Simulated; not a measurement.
# GaSiH (singlet): PBE, BLYP, r2SCAN, B97M-V, PBE0, B3LYP, wB97M-V, B2PLYP over vertical spin and charge gaps, def2-QZVPP

How well do these functionals follow the top wave-function level for GaSiH (singlet) over vertical spin and charge gaps?

Method: def2-QZVPP, all electrons in the functionals, frozen cores in the correlation of double hybrids and RPA; program: unnamed code, Gaussian basis.

The runs, in order: PBE, BLYP, r2SCAN, B97M-V, PBE0, B3LYP, wB97M-V, B2PLYP, at charge 0, singlet; charge 0, triplet; charge 1, doublet.

6 further runs of the same task are left out: 6 set aside as unsound or not needed.

## (1) The system

The geometry is a PBE0/def2-TZVP stationary point (not a proven minimum). No spin-orbit coupling is included. The filled d shell of Ga may be among the frozen orbitals whatever the setting's name suggests; the logs give the count.

3 atoms, charge 0, spin multiplicity 1.

Atoms are counted from 1 here; the program's logs count them from 0.

Bond lengths: Si1–Ga2 2.311 Å, Ga2–H3 1.572 Å. Angles: Si1–Ga2–H3 180.0°.

No dispersion term is added; B97M-V, wB97M-V hold VV10 nonlocal correlation. B3LYP takes the VWN-RPA correlation.

The geometry shown and the zero of energy belong to the point charge 0, singlet. The yardstick, RCCSD(T), and other wave-function levels (R restricted, U unrestricted, valence and pair active spaces) come from earlier runs.

## (2) PBE, charge 0, singlet

File in.yaml:

```yaml
crystal:
  periodic: [false, false, false]
  atoms:
    - {symbol: Si, position_ang: [0.000000, 0.000000, 2.064600]}
    - {symbol: Ga, position_ang: [0.000000, 0.000000, -0.246500]}
    - {symbol: H, position_ang: [0.000000, 0.000000, -1.818100]}
basis:
  gaussian: {orbitals: "def2-QZVPP.json"}
magnetization: {spin_polarized: true, initial_magnetization: 0}
hamiltonian: {xc: {name: PBE}}
output: {orbitals: {seedname: orbitals}}
```

Launch:

```console
dft run in.yaml --threads 1 --pin off --events-out ev --progress --plain --max-ram 2393MiB
```

Output:

```text
Functional definition: PBE
  name "PBE"
  cite "Perdew, Burke & Ernzerhof, Phys. Rev. Lett. 77, 3865 (1996) doi:10.1103/PhysRevLett.77.3865"
  parent pbe
  parameter kappa = 0.804
  parameter beta = 0.06672455060314922
  exchange = pbe_x(kappa = kappa, mu = beta*pi^2/3)
  correlation = pbe_c(beta = beta)
928 factors; their error is unknown
mean field evaluation 1: about -60256.8197 eV, gradient 2.4e1 eV
mean field evaluation 2: about -60253.7875 eV, gradient 4.3e1 eV
mean field evaluation 4: about -60258.0592 eV, gradient 6.2e0 eV
mean field evaluation 8: about -60258.3640 eV, gradient 2.7e0 eV
mean field evaluation 16: about -60258.4051 eV, gradient 1.8e-4 eV
mean field evaluation 32: about -60258.9853 eV, gradient 2.4e0 eV
mean field evaluation 64: about -60257.1290 eV, gradient 8.1e-5 eV
mean field evaluation 96: about -60258.4038 eV, gradient 1.4e-1 eV
mean field -60259.07559983 eV, -2214.4801832253 hartree, gradient 1.9e-5 eV, S^2 1.009026; 9 other end points of the search recorded, 0 dependent functions left out
reference -60259.07563985 eV, -2214.4801846958 hartree; 23, 23 occupied and 166, 166 virtual orbitals, 928 factors
Total energy: -60259.07563985 eV, -2214.4801846958 hartree
```

Wall time 39 s (1 thread of Arm Neoverse V2, shared host); peak memory 0.47 GiB.

From the report: ⟨S²⟩ of the determinant 1.009 (pure singlet: 0.00). The determinant is far from a pure spin state, so its energy mixes those of several spin states (harmless only where they are near-degenerate, as at dissociation).

## (3) PBE, charge 0, triplet

in.yaml, as its differences from that of step 2:

```diff
@@ -8,3 +8,3 @@
   gaussian: {orbitals: "def2-QZVPP.json"}
-magnetization: {spin_polarized: true, initial_magnetization: 0}
+magnetization: {spin_polarized: true, initial_magnetization: 2}
 hamiltonian: {xc: {name: PBE}}
```

Launched as before.

Output:

```text
Functional definition: PBE
  name "PBE"
  cite "Perdew, Burke & Ernzerhof, Phys. Rev. Lett. 77, 3865 (1996) doi:10.1103/PhysRevLett.77.3865"
  parent pbe
  parameter kappa = 0.804
  parameter beta = 0.06672455060314922
  exchange = pbe_x(kappa = kappa, mu = beta*pi^2/3)
  correlation = pbe_c(beta = beta)
928 factors; their error is unknown
mean field evaluation 1: about -60257.7352 eV, gradient 2.4e1 eV
mean field evaluation 2: about -60254.9598 eV, gradient 4.3e1 eV
mean field evaluation 4: about -60259.1646 eV, gradient 3.2e0 eV
mean field evaluation 8: about -60259.2743 eV, gradient 4.8e-2 eV
mean field evaluation 16: about -60259.2680 eV, gradient 1.3e-5 eV
mean field -60259.26803103 eV, -2214.4872549414 hartree, gradient 1.3e-5 eV, S^2 2.006451; 0 other end points of the search recorded, 0 dependent functions left out
reference -60259.26807398 eV, -2214.4872565198 hartree; 24, 22 occupied and 165, 167 virtual orbitals, 928 factors
Total energy: -60259.26807398 eV, -2214.4872565198 hartree
```

Run time: 5.5 s. Hardware: 1 thread of Arm Neoverse V2, shared host.

From the report: ⟨S²⟩ of the determinant 2.006 (pure triplet: 2.00).

From charge 0, singlet: -0.192 eV.

## (4) PBE, charge 1, doublet

in.yaml, as its differences from that of step 3:

```diff
@@ -8,3 +8,4 @@
   gaussian: {orbitals: "def2-QZVPP.json"}
-magnetization: {spin_polarized: true, initial_magnetization: 2}
+total_charge: 1
+magnetization: {spin_polarized: true, initial_magnetization: 1}
 hamiltonian: {xc: {name: PBE}}
```

The command is unchanged.

Output:

```text
Functional definition: PBE
  name "PBE"
  cite "Perdew, Burke & Ernzerhof, Phys. Rev. Lett. 77, 3865 (1996) doi:10.1103/PhysRevLett.77.3865"
  parent pbe
  parameter kappa = 0.804
  parameter beta = 0.06672455060314922
  exchange = pbe_x(kappa = kappa, mu = beta*pi^2/3)
  correlation = pbe_c(beta = beta)
928 factors; their error is unknown
mean field evaluation 1: about -60250.0847 eV, gradient 1.9e1 eV
mean field evaluation 2: about -60250.3086 eV, gradient 2.6e1 eV
mean field evaluation 4: about -60251.4129 eV, gradient 7.4e-1 eV
mean field evaluation 8: about -60251.4089 eV, gradient 1.9e-2 eV
mean field evaluation 16: about -60251.4089 eV, gradient 8.6e-5 eV
mean field evaluation 32: about -60251.4089 eV, gradient 2.1e-4 eV
mean field evaluation 64: about -60251.2947 eV, gradient 3.3e0 eV
mean field -60251.40891219 eV, -2214.1984376513 hartree, gradient 2.4e-6 eV, S^2 0.754329; 8 other end points of the search recorded, 0 dependent functions left out
reference -60251.40895794 eV, -2214.1984393323 hartree; 23, 22 occupied and 166, 167 virtual orbitals, 928 factors
Total energy: -60251.40895794 eV, -2214.1984393323 hartree
```

It took 28 s on 1 thread of Arm Neoverse V2, shared host; peak memory 0.44 GiB.

From the report: ⟨S²⟩ of the determinant 0.754 (pure doublet: 0.75).

From charge 0, singlet: +7.667 eV.

## (5) BLYP, charge 0, singlet

in.yaml, as its differences from that of step 4:

```diff
@@ -8,5 +8,3 @@
   gaussian: {orbitals: "def2-QZVPP.json"}
-total_charge: 1
-magnetization: {spin_polarized: true, initial_magnetization: 1}
-hamiltonian: {xc: {name: PBE}}
-output: {orbitals: {seedname: orbitals}}
+magnetization: {spin_polarized: true, initial_magnetization: 0}
+hamiltonian: {xc: {name: BLYP}}
```

Same command.

Output, cut to the lines that bear on the results:

```text
Functional definition: BLYP
  name "BLYP"
  cite "Becke, Phys. Rev. A 38, 3098 (1988) doi:10.1103/PhysRevA.38.3098"
  cite "Lee, Yang & Parr, Phys. Rev. B 37, 785 (1988) doi:10.1103/PhysRevB.37.785"
[...]
928 factors; their error is unknown
[...]
mean field -60273.15963112 eV, -2214.9977618288 hartree, gradient 1.3e-5 eV, S^2 1.006341; 9 other end points of the search recorded, 0 dependent functions left out
reference -60273.15990138 eV, -2214.9977717605 hartree; 23, 23 occupied and 166, 166 virtual orbitals, 928 factors
Total energy: -60273.15990138 eV, -2214.9977717605 hartree
```

It took 36 s on 1 thread of Arm Neoverse V2, shared host; peak memory 0.44 GiB.

From the report: ⟨S²⟩ of the determinant 1.006 (pure singlet: 0.00). The determinant is far from a pure spin state, so its energy mixes those of several spin states (harmless only where they are near-degenerate, as at dissociation).

## (6) BLYP, charge 0, triplet

in.yaml, as its differences from that of step 5:

```diff
@@ -8,3 +8,3 @@
   gaussian: {orbitals: "def2-QZVPP.json"}
-magnetization: {spin_polarized: true, initial_magnetization: 0}
+magnetization: {spin_polarized: true, initial_magnetization: 2}
 hamiltonian: {xc: {name: BLYP}}
```

The command is unchanged.

Output:

```text
Functional definition: BLYP
  name "BLYP"
  cite "Becke, Phys. Rev. A 38, 3098 (1988) doi:10.1103/PhysRevA.38.3098"
  cite "Lee, Yang & Parr, Phys. Rev. B 37, 785 (1988) doi:10.1103/PhysRevB.37.785"
  parameter beta = 0.0042
  parameter a = 0.04918
  parameter b = 0.132
  parameter c = 0.2533
  parameter d = 0.349
  exchange = b88_x(beta = beta)
  correlation = lyp_c(a = a, b = b, c = c, d = d)
928 factors; their error is unknown
mean field evaluation 1: about -60271.5789 eV, gradient 2.5e1 eV
mean field evaluation 2: about -60268.2764 eV, gradient 4.5e1 eV
mean field evaluation 4: about -60273.1683 eV, gradient 3.5e0 eV
mean field evaluation 8: about -60273.2944 eV, gradient 4.8e-2 eV
mean field evaluation 16: about -60273.2881 eV, gradient 4.9e-5 eV
mean field -60273.28807077 eV, -2215.0024818989 hartree, gradient 4.9e-5 eV, S^2 2.004155; 0 other end points of the search recorded, 0 dependent functions left out
reference -60273.28834392 eV, -2215.0024919370 hartree; 24, 22 occupied and 165, 167 virtual orbitals, 928 factors
Total energy: -60273.28834392 eV, -2215.0024919370 hartree
```

It took 6.5 s on 1 thread of Arm Neoverse V2, shared host.

From the report: ⟨S²⟩ of the determinant 2.004 (pure triplet: 2.00).

From charge 0, singlet: -0.128 eV.

## (7) BLYP, charge 1, doublet

in.yaml, as its differences from that of step 6:

```diff
@@ -8,3 +8,4 @@
   gaussian: {orbitals: "def2-QZVPP.json"}
-magnetization: {spin_polarized: true, initial_magnetization: 2}
+total_charge: 1
+magnetization: {spin_polarized: true, initial_magnetization: 1}
 hamiltonian: {xc: {name: BLYP}}
```

Same command.

Output, cut to the lines that bear on the results:

```text
Functional definition: BLYP
  name "BLYP"
  cite "Becke, Phys. Rev. A 38, 3098 (1988) doi:10.1103/PhysRevA.38.3098"
  cite "Lee, Yang & Parr, Phys. Rev. B 37, 785 (1988) doi:10.1103/PhysRevB.37.785"
[...]
928 factors; their error is unknown
[...]
mean field -60265.68379351 eV, -2214.7230298638 hartree, gradient 1.2e-5 eV, S^2 0.753103; 10 other end points of the search recorded, 0 dependent functions left out
reference -60265.68408712 eV, -2214.7230406537 hartree; 23, 22 occupied and 166, 167 virtual orbitals, 928 factors
Total energy: -60265.68408712 eV, -2214.7230406537 hartree
```

Run time: 33 s. Hardware: 1 thread of Arm Neoverse V2, shared host; peak memory 0.44 GiB.

From the report: ⟨S²⟩ of the determinant 0.753 (pure doublet: 0.75).

From charge 0, singlet: +7.476 eV.

## (8) r2SCAN, charge 0, singlet

in.yaml, as its differences from that of step 7:

```diff
@@ -8,4 +8,3 @@
   gaussian: {orbitals: "def2-QZVPP.json"}
-total_charge: 1
-magnetization: {spin_polarized: true, initial_magnetization: 1}
-hamiltonian: {xc: {name: BLYP}}
+magnetization: {spin_polarized: true, initial_magnetization: 0}
+hamiltonian: {xc: {name: r2SCAN}}
```

Same command.

Output, cut to the lines that bear on the results:

```text
Functional definition: r2SCAN
  name "r2SCAN"
  cite "Furness, Kaplan, Ning, Perdew & Sun, J. Phys. Chem. Lett. 11, 8208 (2020) doi:10.1021/acs.jpclett.0c02405"
  cite "Furness, Kaplan, Ning, Perdew & Sun, J. Phys. Chem. Lett. 11, 9248 (2020) doi:10.1021/acs.jpclett.0c03077"
  parent r2scan
[...]
928 factors; their error is unknown
[...]
mean field -60269.87958896 eV, -2214.8772225025 hartree, gradient 2.6e-5 eV, S^2 1.019627; 9 other end points of the search recorded, 0 dependent functions left out
reference -60269.87960963 eV, -2214.8772232623 hartree; 23, 23 occupied and 166, 166 virtual orbitals, 928 factors
Total energy: -60269.87960963 eV, -2214.8772232623 hartree
```

Wall time 1.8 min (1 thread of Arm Neoverse V2, shared host); peak memory 0.52 GiB.

From the report: ⟨S²⟩ of the determinant 1.020 (pure singlet: 0.00). The determinant is far from a pure spin state, so its energy mixes those of several spin states (harmless only where they are near-degenerate, as at dissociation).

## (9) r2SCAN, charge 0, triplet

in.yaml, as its differences from that of step 8:

```diff
@@ -8,3 +8,3 @@
   gaussian: {orbitals: "def2-QZVPP.json"}
-magnetization: {spin_polarized: true, initial_magnetization: 0}
+magnetization: {spin_polarized: true, initial_magnetization: 2}
 hamiltonian: {xc: {name: r2SCAN}}
```

Launched as before.

Output:

```text
Functional definition: r2SCAN
  name "r2SCAN"
  cite "Furness, Kaplan, Ning, Perdew & Sun, J. Phys. Chem. Lett. 11, 8208 (2020) doi:10.1021/acs.jpclett.0c02405"
  cite "Furness, Kaplan, Ning, Perdew & Sun, J. Phys. Chem. Lett. 11, 9248 (2020) doi:10.1021/acs.jpclett.0c03077"
  parent r2scan
  parameter k0 = 0.174
  parameter k1 = 0.065
  parameter a1 = 4.9479
  exchange = r2scan_x(k0 = k0, k1 = k1, a1 = a1)
  correlation = r2scan_c
928 factors; their error is unknown
mean field evaluation 1: about -60268.9887 eV, gradient 1.8e1 eV
mean field evaluation 2: about -60268.1273 eV, gradient 2.9e1 eV
mean field evaluation 4: about -60269.9520 eV, gradient 2.2e0 eV
mean field evaluation 8: about -60270.0028 eV, gradient 5.2e-2 eV
mean field evaluation 16: about -60269.9965 eV, gradient 3.1e-4 eV
mean field -60269.99653450 eV, -2214.8815201721 hartree, gradient 2.4e-5 eV, S^2 2.014692; 0 other end points of the search recorded, 0 dependent functions left out
reference -60269.99655483 eV, -2214.8815209190 hartree; 24, 22 occupied and 165, 167 virtual orbitals, 928 factors
Total energy: -60269.99655483 eV, -2214.8815209190 hartree
```

Run time: 15 s. Hardware: 1 thread of Arm Neoverse V2, shared host; peak memory 0.27 GiB.

From the report: ⟨S²⟩ of the determinant 2.015 (pure triplet: 2.00).

From charge 0, singlet: -0.117 eV.

## (10) r2SCAN, charge 1, doublet

in.yaml, as its differences from that of step 9:

```diff
@@ -8,3 +8,4 @@
   gaussian: {orbitals: "def2-QZVPP.json"}
-magnetization: {spin_polarized: true, initial_magnetization: 2}
+total_charge: 1
+magnetization: {spin_polarized: true, initial_magnetization: 1}
 hamiltonian: {xc: {name: r2SCAN}}
```

Same command.

Output, cut to the lines that bear on the results:

```text
Functional definition: r2SCAN
  name "r2SCAN"
  cite "Furness, Kaplan, Ning, Perdew & Sun, J. Phys. Chem. Lett. 11, 8208 (2020) doi:10.1021/acs.jpclett.0c02405"
  cite "Furness, Kaplan, Ning, Perdew & Sun, J. Phys. Chem. Lett. 11, 9248 (2020) doi:10.1021/acs.jpclett.0c03077"
  parent r2scan
[...]
928 factors; their error is unknown
[...]
mean field -60262.01751592 eV, -2214.5882966476 hartree, gradient 1.6e-5 eV, S^2 0.936424; 11 other end points of the search recorded, 0 dependent functions left out
reference -60262.01753490 eV, -2214.5882973448 hartree; 23, 22 occupied and 166, 167 virtual orbitals, 928 factors
Total energy: -60262.01753490 eV, -2214.5882973448 hartree
```

It took 81 s on 1 thread of Arm Neoverse V2, shared host; peak memory 0.53 GiB.

From the report: ⟨S²⟩ of the determinant 0.936 (pure doublet: 0.75).

From charge 0, singlet: +7.862 eV.

## (11) B97M-V, charge 0, singlet

in.yaml, as its differences from that of step 10:

```diff
@@ -8,4 +8,3 @@
   gaussian: {orbitals: "def2-QZVPP.json"}
-total_charge: 1
-magnetization: {spin_polarized: true, initial_magnetization: 1}
-hamiltonian: {xc: {name: r2SCAN}}
+magnetization: {spin_polarized: true, initial_magnetization: 0}
+hamiltonian: {xc: {name: B97M-V}}
```

Same command.

Output, cut to the lines that bear on the results:

```text
Functional definition: B97M-V
  name "B97M-V"
  cite "Mardirossian & Head-Gordon, J. Chem. Phys. 142, 074111 (2015) doi:10.1063/1.4907719"
  cite "Becke, J. Chem. Phys. 107, 8554 (1997) doi:10.1063/1.475007"
  cite "Vydrov & Van Voorhis, J. Chem. Phys. 133, 244103 (2010) doi:10.1063/1.3521275"
  # Of w^i u^j: cxij and so on, Table III.
[...]
  gx(w, u) = cx00 + cx01*u + cx02*u^2 + (cx10 + cx11*u)*w
  gss(w, u) = css00 + css02*u^2 + css10*w + (css32*w^3 + css42*w^4)*u^2
  gos(w, u) = cos00 + cos01*u + cos03*u^3 + cos10*w + cos32*w^3*u^2
[...]
      + integral(e_c_pw_mod_opposite_spin*gos(b97_w_opposite, b97_u_opposite)) + vv10(b, c)
928 factors; their error is unknown
[...]
mean field -60258.71423123 eV, -2214.4669031741 hartree, gradient 1.3e-5 eV, S^2 1.008170; 8 other end points of the search recorded, 0 dependent functions left out
reference -60258.71428882 eV, -2214.4669052907 hartree; 23, 23 occupied and 166, 166 virtual orbitals, 928 factors
Total energy: -60258.71428882 eV, -2214.4669052907 hartree
```

Run time: 1.9 min. Hardware: 1 thread of Arm Neoverse V2, shared host; peak memory 0.56 GiB.

From the report: ⟨S²⟩ of the determinant 1.008 (pure singlet: 0.00). The determinant is far from a pure spin state, so its energy mixes those of several spin states (harmless only where they are near-degenerate, as at dissociation).

## (12) B97M-V, charge 0, triplet

in.yaml, as its differences from that of step 11:

```diff
@@ -8,3 +8,3 @@
   gaussian: {orbitals: "def2-QZVPP.json"}
-magnetization: {spin_polarized: true, initial_magnetization: 0}
+magnetization: {spin_polarized: true, initial_magnetization: 2}
 hamiltonian: {xc: {name: B97M-V}}
```

The command is unchanged.

Output, cut to the lines that bear on the results:

```text
Functional definition: B97M-V
  name "B97M-V"
  cite "Mardirossian & Head-Gordon, J. Chem. Phys. 142, 074111 (2015) doi:10.1063/1.4907719"
  cite "Becke, J. Chem. Phys. 107, 8554 (1997) doi:10.1063/1.475007"
  cite "Vydrov & Van Voorhis, J. Chem. Phys. 133, 244103 (2010) doi:10.1063/1.3521275"
  # Of w^i u^j: cxij and so on, Table III.
[...]
  gx(w, u) = cx00 + cx01*u + cx02*u^2 + (cx10 + cx11*u)*w
  gss(w, u) = css00 + css02*u^2 + css10*w + (css32*w^3 + css42*w^4)*u^2
  gos(w, u) = cos00 + cos01*u + cos03*u^3 + cos10*w + cos32*w^3*u^2
[...]
      + integral(e_c_pw_mod_opposite_spin*gos(b97_w_opposite, b97_u_opposite)) + vv10(b, c)
928 factors; their error is unknown
[...]
mean field -60258.94683336 eV, -2214.4754511447 hartree, gradient 4.6e-5 eV, S^2 2.008209; 0 other end points of the search recorded, 0 dependent functions left out
reference -60258.94689436 eV, -2214.4754533864 hartree; 24, 22 occupied and 165, 167 virtual orbitals, 928 factors
Total energy: -60258.94689436 eV, -2214.4754533864 hartree
```

Run time: 20 s. Hardware: 1 thread of Arm Neoverse V2, shared host; peak memory 0.34 GiB.

From the report: ⟨S²⟩ of the determinant 2.008 (pure triplet: 2.00).

From charge 0, singlet: -0.233 eV.

## (13) B97M-V, charge 1, doublet

in.yaml, as its differences from that of step 12:

```diff
@@ -8,3 +8,4 @@
   gaussian: {orbitals: "def2-QZVPP.json"}
-magnetization: {spin_polarized: true, initial_magnetization: 2}
+total_charge: 1
+magnetization: {spin_polarized: true, initial_magnetization: 1}
 hamiltonian: {xc: {name: B97M-V}}
```

Same command.

Output, cut to the lines that bear on the results:

```text
Functional definition: B97M-V
  name "B97M-V"
  cite "Mardirossian & Head-Gordon, J. Chem. Phys. 142, 074111 (2015) doi:10.1063/1.4907719"
  cite "Becke, J. Chem. Phys. 107, 8554 (1997) doi:10.1063/1.475007"
  cite "Vydrov & Van Voorhis, J. Chem. Phys. 133, 244103 (2010) doi:10.1063/1.3521275"
  # Of w^i u^j: cxij and so on, Table III.
[...]
  gx(w, u) = cx00 + cx01*u + cx02*u^2 + (cx10 + cx11*u)*w
  gss(w, u) = css00 + css02*u^2 + css10*w + (css32*w^3 + css42*w^4)*u^2
  gos(w, u) = cos00 + cos01*u + cos03*u^3 + cos10*w + cos32*w^3*u^2
[...]
      + integral(e_c_pw_mod_opposite_spin*gos(b97_w_opposite, b97_u_opposite)) + vv10(b, c)
928 factors; their error is unknown
[...]
mean field -60251.12235625 eV, -2214.1879069145 hartree, gradient 1.7e-5 eV, S^2 0.754352; 5 other end points of the search recorded, 0 dependent functions left out
reference -60251.12242318 eV, -2214.1879093742 hartree; 23, 22 occupied and 166, 167 virtual orbitals, 928 factors
Total energy: -60251.12242318 eV, -2214.1879093742 hartree
```

Wall time 58 s (1 thread of Arm Neoverse V2, shared host); peak memory 0.56 GiB.

From the report: ⟨S²⟩ of the determinant 0.754 (pure doublet: 0.75).

From charge 0, singlet: +7.592 eV.

## (14) PBE0, charge 0, singlet

in.yaml, as its differences from that of step 13:

```diff
@@ -8,4 +8,4 @@
   gaussian: {orbitals: "def2-QZVPP.json"}
-total_charge: 1
-magnetization: {spin_polarized: true, initial_magnetization: 1}
-hamiltonian: {xc: {name: B97M-V}}
+magnetization: {spin_polarized: true, initial_magnetization: 0}
+hamiltonian: {xc: {name: PBE0}}
+output: {orbitals: {seedname: orbitals}}
```

The command is unchanged.

Output, cut to the lines that bear on the results:

```text
Functional definition: PBE0
  name "PBE0"
  cite "Adamo & Barone, J. Chem. Phys. 110, 6158 (1999) doi:10.1063/1.478522"
  cite "Perdew, Burke & Ernzerhof, Phys. Rev. Lett. 77, 3865 (1996) doi:10.1103/PhysRevLett.77.3865"
  parent pbe
[...]
1015 factors; their error is unknown
[...]
mean field -60260.61837027 eV, -2214.5368789931 hartree, gradient 1.8e-5 eV, S^2 1.011745; 5 other end points of the search recorded, 0 dependent functions left out
reference -60260.61840079 eV, -2214.5368801147 hartree; 23, 23 occupied and 166, 166 virtual orbitals, 1015 factors
Total energy: -60260.61840079 eV, -2214.5368801147 hartree
```

Run time: 54 s. Hardware: 1 thread of Arm Neoverse V2, shared host; peak memory 0.62 GiB.

From the report: ⟨S²⟩ of the determinant 1.012 (pure singlet: 0.00). The determinant is far from a pure spin state, so its energy mixes those of several spin states (harmless only where they are near-degenerate, as at dissociation).

(Continued in part 2 of 2.)
